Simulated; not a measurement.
**AlAs+ (quartet): one geometry, many settings at distance Al1–As2 = 3.546 Å**

Aim: run AlAs+ (quartet) at one geometry under a spread of methods and options, and see what each costs and gives.

Program: an electronic-structure code, Gaussian basis. Level of theory: the settings change from run to run. These are calculated values, not measurements.

16 further runs of the same task are left out: 2 for a known fault of the program, 13 that didn't finish, 1 set aside as unsound or not needed.

## (1) The system

The geometry derives from a PBE0/def2-TZVP stationary point (not a proven minimum). One bond is set to the value named and the two fragments are kept rigid. No spin-orbit coupling is included. The filled d shell of As may be among the frozen orbitals whatever the setting's name suggests; the logs give the count.

2 atoms, charge 1, spin multiplicity 4.

Atoms are counted from 1 here; the program's logs count them from 0.

No contacts short enough for the rule that draws bonds.

## (2) NEVPT4(SD)(7,7)/cc-pVDZ

File in.yaml:

```yaml
crystal:
  periodic: [false, false, false]
  atoms:
    - {symbol: Al, position_ang: [0.000000, 0.000000, 0.000000]}
    - {symbol: As, position_ang: [0.000000, 0.000000, 3.546000]}
basis:
  gaussian: {orbitals: cc-pVDZ}
total_charge: 1
magnetization: {spin_polarized: false, initial_magnetization: 3}
correlation: {method: fic_nevpt4_sd, electrons: outside_noble_gas, active_space: {window: {electrons: 7, orbitals: 7}}}
```

Command:

```bash
$ dft run in.yaml --threads 1 --pin off --events-out ev --progress --plain --max-ram 2393MiB
```

The program printed:

```text
Functional definition: HF
  name "HF"
  cite "Fock, Z. Phys. 61, 126 (1930) doi:10.1007/BF01340294"
  parent pbe
  exchange = exact_x
  correlation = 0
511 factors; integrals over basis functions are off by at most 6.1e-4 eV
mean field evaluation 1: about -67370.3017 eV, gradient 8.0e0 eV
mean field evaluation 2: about -67370.3034 eV, gradient 8.0e0 eV
mean field evaluation 4: about -67371.0352 eV, gradient 1.1e0 eV
mean field evaluation 8: about -67371.0506 eV, gradient 1.2e-3 eV
mean field -67371.05056178 eV, -2475.8404424072 hartree, gradient 2.0e-6 eV, S^2 3.750000; 0 other end points of the search recorded, 0 dependent functions left out
reference -67371.05056178 eV, -2475.8404424072 hartree; 24, 21 occupied and 21, 24 virtual orbitals, 511 factors
state -67371.78849189 eV, -2475.8675608387 hartree
state -67371.78849189 eV, -2475.8675608387 hartree; corrected -67374.05390969 eV, -2475.9508134071 hartree
Total energy: -67374.05390969 eV, -2475.9508134071 hartree
```

It took 1.7 s on 1 thread of Arm Neoverse V2, shared host.

From the report: 112 determinants; active occupations 2.00, 1.90, 1.00, 1.00, 1.00, 0.05, 0.05.

## (3) MP2 on UHF/6-31G

File in.yaml:

```yaml
crystal:
  periodic: [false, false, false]
  atoms:
    - {symbol: Al, position_ang: [0.000000, 0.000000, 0.000000]}
    - {symbol: As, position_ang: [0.000000, 0.000000, 3.546000]}
basis:
  gaussian: {orbitals: 6-31G, point_charges: [{charge: -1.00, position_ang: [4.612, -0.278, 0.247]}]}
total_charge: 1
magnetization: {spin_polarized: true, initial_magnetization: 3}
correlation: {method: mp2, electrons: outside_noble_gas}
output: {forces: true}
```

Same command.

The program printed:

```text
Functional definition: HF
  name "HF"
  cite "Fock, Z. Phys. 61, 126 (1930) doi:10.1007/BF01340294"
  parent pbe
  exchange = exact_x
  correlation = 0
388 factors; integrals over basis functions are off by at most 5.0e-4 eV
mean field evaluation 1: about -67364.0808 eV, gradient 9.8e0 eV
mean field evaluation 2: about -67364.0918 eV, gradient 9.7e0 eV
mean field evaluation 4: about -67365.2910 eV, gradient 1.3e0 eV
mean field evaluation 8: about -67365.3226 eV, gradient 1.9e-3 eV
mean field evaluation 16: about -67363.8324 eV, gradient 5.2e0 eV
mean field -67365.32262161 eV, -2475.6299444883 hartree, gradient 5.6e-6 eV, S^2 3.763728; 4 other end points of the search recorded, 0 dependent functions left out
19 core orbitals not correlated: weight in the atoms' cores, before any rotation towards them, 1.000 or more for the frozen orbitals, at most 0.000 for the correlated occupied ones
reference -67365.32262161 eV, -2475.6299444883 hartree; 5, 2 occupied and 18, 21 virtual orbitals, 388 factors
second order -1.01039036 eV of doubles, -0.00000000 eV of singles
the calculation of the forces begins
Total energy: -67366.33301197 eV, -2475.6670756493 hartree
Atom 0 at     0.000000     0.000000     0.000000 Å, force     0.661370    -0.039866    -0.001251 eV/Å
Atom 1 at     0.000000     0.000000     3.546000 Å, force     0.030647    -0.001847     0.014749 eV/Å
Dipole moment:     0.207272    -0.012494    -2.189275 e Å
```

Run time: 0.82 s. Hardware: 1 thread of Arm Neoverse V2, shared host.

From the report: ⟨S²⟩ of the determinant 3.764 (pure quartet: 3.75).

## (4) MRCISD+Q(5,7)/6-31G

File in.yaml:

```yaml
crystal:
  periodic: [false, false, false]
  atoms:
    - {symbol: Al, position_ang: [0.000000, 0.000000, 0.000000]}
    - {symbol: As, position_ang: [0.000000, 0.000000, 3.546000]}
basis:
  gaussian: {orbitals: 6-31G, fitting: {mean_field: def2-universal-jkfit}}
total_charge: 1
magnetization: {spin_polarized: false, initial_magnetization: 3}
correlation: {method: fic_mrcisd_q, electrons: outside_noble_gas, active_space: {window: {electrons: 5, orbitals: 7}}}
accuracy: high
```

The command is unchanged.

The program printed:

```text
Functional definition: HF
  name "HF"
  cite "Fock, Z. Phys. 61, 126 (1930) doi:10.1007/BF01340294"
  parent pbe
  exchange = exact_x
  correlation = 0
394 factors; integrals over basis functions are off by at most 7.5e-3 eV
mean field evaluation 1: about -67361.3740 eV, gradient 9.6e0 eV
mean field evaluation 2: about -67361.9847 eV, gradient 5.6e0 eV
mean field evaluation 4: about -67362.1747 eV, gradient 4.3e-1 eV
mean field evaluation 8: about -67362.1783 eV, gradient 3.1e-8 eV
mean field -67362.17829478 eV, -2475.5143926088 hartree, gradient 3.1e-8 eV, S^2 3.750000; 0 other end points of the search recorded, 0 dependent functions left out
reference -67362.17829478 eV, -2475.5143926088 hartree; 24, 21 occupied and 18, 21 virtual orbitals, 394 factors
state -67363.17649874 eV, -2475.5510759278 hartree
contracted CI cycle   1: correlation 0.00000000 eV, 0.0000000000 hartree, residual 6.12e0 eV
contracted CI cycle   2: correlation -0.58712269 eV, -0.0215763607 hartree, residual 1.05e0 eV
contracted CI cycle   3: correlation -0.60450649 eV, -0.0222152037 hartree, residual 1.67e-1 eV
contracted CI cycle   4: correlation -0.60510742 eV, -0.0222372877 hartree, residual 4.01e-2 eV
contracted CI cycle   5: correlation -0.60514539 eV, -0.0222386828 hartree, residual 1.22e-2 eV
contracted CI cycle   6: correlation -0.60514936 eV, -0.0222388286 hartree, residual 3.52e-3 eV
contracted CI cycle   7: correlation -0.60514962 eV, -0.0222388384 hartree, residual 9.11e-4 eV
contracted CI cycle   8: correlation -0.60514965 eV, -0.0222388393 hartree, residual 3.55e-4 eV
contracted CI cycle   9: correlation -0.60514965 eV, -0.0222388394 hartree, residual 8.30e-5 eV
contracted CI cycle  10: correlation -0.60514965 eV, -0.0222388394 hartree, residual 2.69e-5 eV
state -67363.17649874 eV, -2475.5510759278 hartree; corrected -67363.79110990 eV, -2475.5736624711 hartree
Total energy: -67363.79110990 eV, -2475.5736624711 hartree
```

It took 1.2 s on 1 thread of Arm Neoverse V2, shared host.

From the report: 68 determinants; active occupations 1.88, 1.00, 1.00, 1.00, 0.04, 0.04, 0.04.

## (5) CCSDT(Q) on UHF/cc-pVDZ

File in.yaml:

```yaml
crystal:
  periodic: [false, false, false]
  atoms:
    - {symbol: Al, position_ang: [0.000000, 0.000000, 0.000000]}
    - {symbol: As, position_ang: [0.000000, 0.000000, 3.546000]}
basis:
  gaussian: {orbitals: cc-pVDZ}
total_charge: 1
magnetization: {spin_polarized: true, initial_magnetization: 3}
correlation: {method: ccsdt_q, electrons: outside_noble_gas}
accuracy: high
```

Same command.

The program printed:

```text
Functional definition: HF
  name "HF"
  cite "Fock, Z. Phys. 61, 126 (1930) doi:10.1007/BF01340294"
  parent pbe
  exchange = exact_x
  correlation = 0
811 factors; integrals over basis functions are off by at most 4.5e-9 eV
mean field evaluation 1: about -67370.0989 eV, gradient 8.2e0 eV
mean field evaluation 2: about -67370.1141 eV, gradient 8.2e0 eV
mean field evaluation 4: about -67371.0693 eV, gradient 7.7e-1 eV
mean field evaluation 8: about -67371.0846 eV, gradient 6.2e-3 eV
mean field evaluation 16: about -67371.0846 eV, gradient 1.9e-8 eV
mean field evaluation 32: about -67371.0507 eV, gradient 5.3e-1 eV
mean field -67371.08462468 eV, -2475.8416941956 hartree, gradient 1.9e-8 eV, S^2 3.761632; 4 other end points of the search recorded, 0 dependent functions left out
19 core orbitals not correlated: weight in the atoms' cores, before any rotation towards them, 1.000 or more for the frozen orbitals, at most 0.000 for the correlated occupied ones
reference -67371.08462468 eV, -2475.8416941956 hartree; 5, 2 occupied and 21, 24 virtual orbitals, 811 factors
second order -2.23622581 eV of doubles, -0.00000000 eV of singles
cycle   1  -2.76641939 eV  change   -5.3e-1 eV  update   7.1e-2
cycle   2  -3.02850393 eV  change   -2.6e-1 eV  update   3.1e-2
cycle   3  -3.04734194 eV  change   -1.9e-2 eV  update   9.8e-3
cycle   4  -3.05051649 eV  change   -3.2e-3 eV  update   4.9e-3
cycle   5  -3.04964587 eV  change    8.7e-4 eV  update   2.4e-3
cycle   6  -3.04948750 eV  change    1.6e-4 eV  update   1.4e-3
cycle   7  -3.04997209 eV  change   -4.8e-4 eV  update   6.3e-4
cycle   8  -3.05034954 eV  change   -3.8e-4 eV  update   4.2e-4
cycle   9  -3.05022532 eV  change    1.2e-4 eV  update   2.3e-4
cycle  10  -3.05012986 eV  change    9.5e-5 eV  update   1.5e-4
cycle  11  -3.05013149 eV  change   -1.6e-6 eV  update   9.3e-5
cycle  12  -3.05014937 eV  change   -1.8e-5 eV  update   4.2e-5
cycle  13  -3.05016301 eV  change   -1.4e-5 eV  update   2.4e-5
cycle  14  -3.05016637 eV  change   -3.4e-6 eV  update   1.3e-5
cycle  15  -3.05016530 eV  change    1.1e-6 eV  update   6.2e-6
cycle  16  -3.05016439 eV  change    9.1e-7 eV  update   3.8e-6
cycle  17  -3.05016396 eV  change    4.4e-7 eV  update   2.7e-6
cycle  18  -3.05016390 eV  change    6.0e-8 eV  update   9.3e-7
cycle  19  -3.05016403 eV  change   -1.4e-7 eV  update   2.7e-7
cycle  20  -3.05016411 eV  change   -8.0e-8 eV  update   2.5e-7
cycle  21  -3.05016414 eV  change   -2.2e-8 eV  update   1.5e-7
cycle  22  -3.05016417 eV  change   -2.8e-8 eV  update   1.1e-7
cycle  23  -3.05016419 eV  change   -2.9e-8 eV  update   1.2e-7
cycle  24  -3.05016419 eV  change    3.0e-9 eV  update   4.1e-8
cycle  25  -3.05016419 eV  change    5.4e-9 eV  update   2.1e-8
cycle  26  -3.05016418 eV  change    1.6e-9 eV  update   1.1e-8
cycle  27  -3.05016418 eV  change  -1.5e-11 eV  update   5.0e-9
cycle  28  -3.05016418 eV  change  -4.0e-10 eV  update   3.1e-9
cycle  29  -3.05016418 eV  change  -2.2e-10 eV  update   1.2e-9
cycle  30  -3.05016418 eV  change  -6.9e-11 eV  update  5.7e-10
perturbative correction -0.00244682 eV, -0.0000899189 hartree
Total energy: -67374.13723568 eV, -2475.9538755808 hartree
```

Run time: 4.5 s. Hardware: 1 thread of Arm Neoverse V2, shared host.

From the report: ⟨S²⟩ of the determinant 3.762 (pure quartet: 3.75); correlation -3.0526 eV; T1 0.013; largest double amplitude 0.10.

## (6) CASSCF(5,5)/cc-pVDZ

File in.yaml:

```yaml
crystal:
  periodic: [false, false, false]
  atoms:
    - {symbol: Al, position_ang: [0.000000, 0.000000, 0.000000]}
    - {symbol: As, position_ang: [0.000000, 0.000000, 3.546000]}
basis:
  gaussian: {orbitals: cc-pVDZ, point_charges: [{charge: 0.50, position_ang: [3.577, 0.262, -0.569]}]}
total_charge: 1
magnetization: {spin_polarized: false, initial_magnetization: 3}
correlation: {active_space: {window: {electrons: 5, orbitals: 5}}}
```

Same command.

The program printed:

```text
Functional definition: HF
  name "HF"
  cite "Fock, Z. Phys. 61, 126 (1930) doi:10.1007/BF01340294"
  parent pbe
  exchange = exact_x
  correlation = 0
511 factors; integrals over basis functions are off by at most 6.1e-4 eV
mean field evaluation 1: about -67368.5845 eV, gradient 7.5e0 eV
mean field evaluation 2: about -67368.5861 eV, gradient 7.5e0 eV
mean field evaluation 4: about -67369.1904 eV, gradient 1.1e0 eV
mean field evaluation 8: about -67369.2076 eV, gradient 1.7e-3 eV
mean field -67369.20756337 eV, -2475.7727134648 hartree, gradient 3.6e-6 eV, S^2 3.750000; 0 other end points of the search recorded, 0 dependent functions left out
reference -67369.20756337 eV, -2475.7727134648 hartree; 24, 21 occupied and 21, 24 virtual orbitals, 511 factors
state -67369.62101955 eV, -2475.7879076992 hartree
Total energy: -67369.62101955 eV, -2475.7879076992 hartree
```

Wall time 2 s (1 thread of Arm Neoverse V2, shared host).

From the report: 25 determinants; active occupations 1.94, 1.00, 1.00, 1.00, 0.06.

(Part 1 of 2 ends here.)
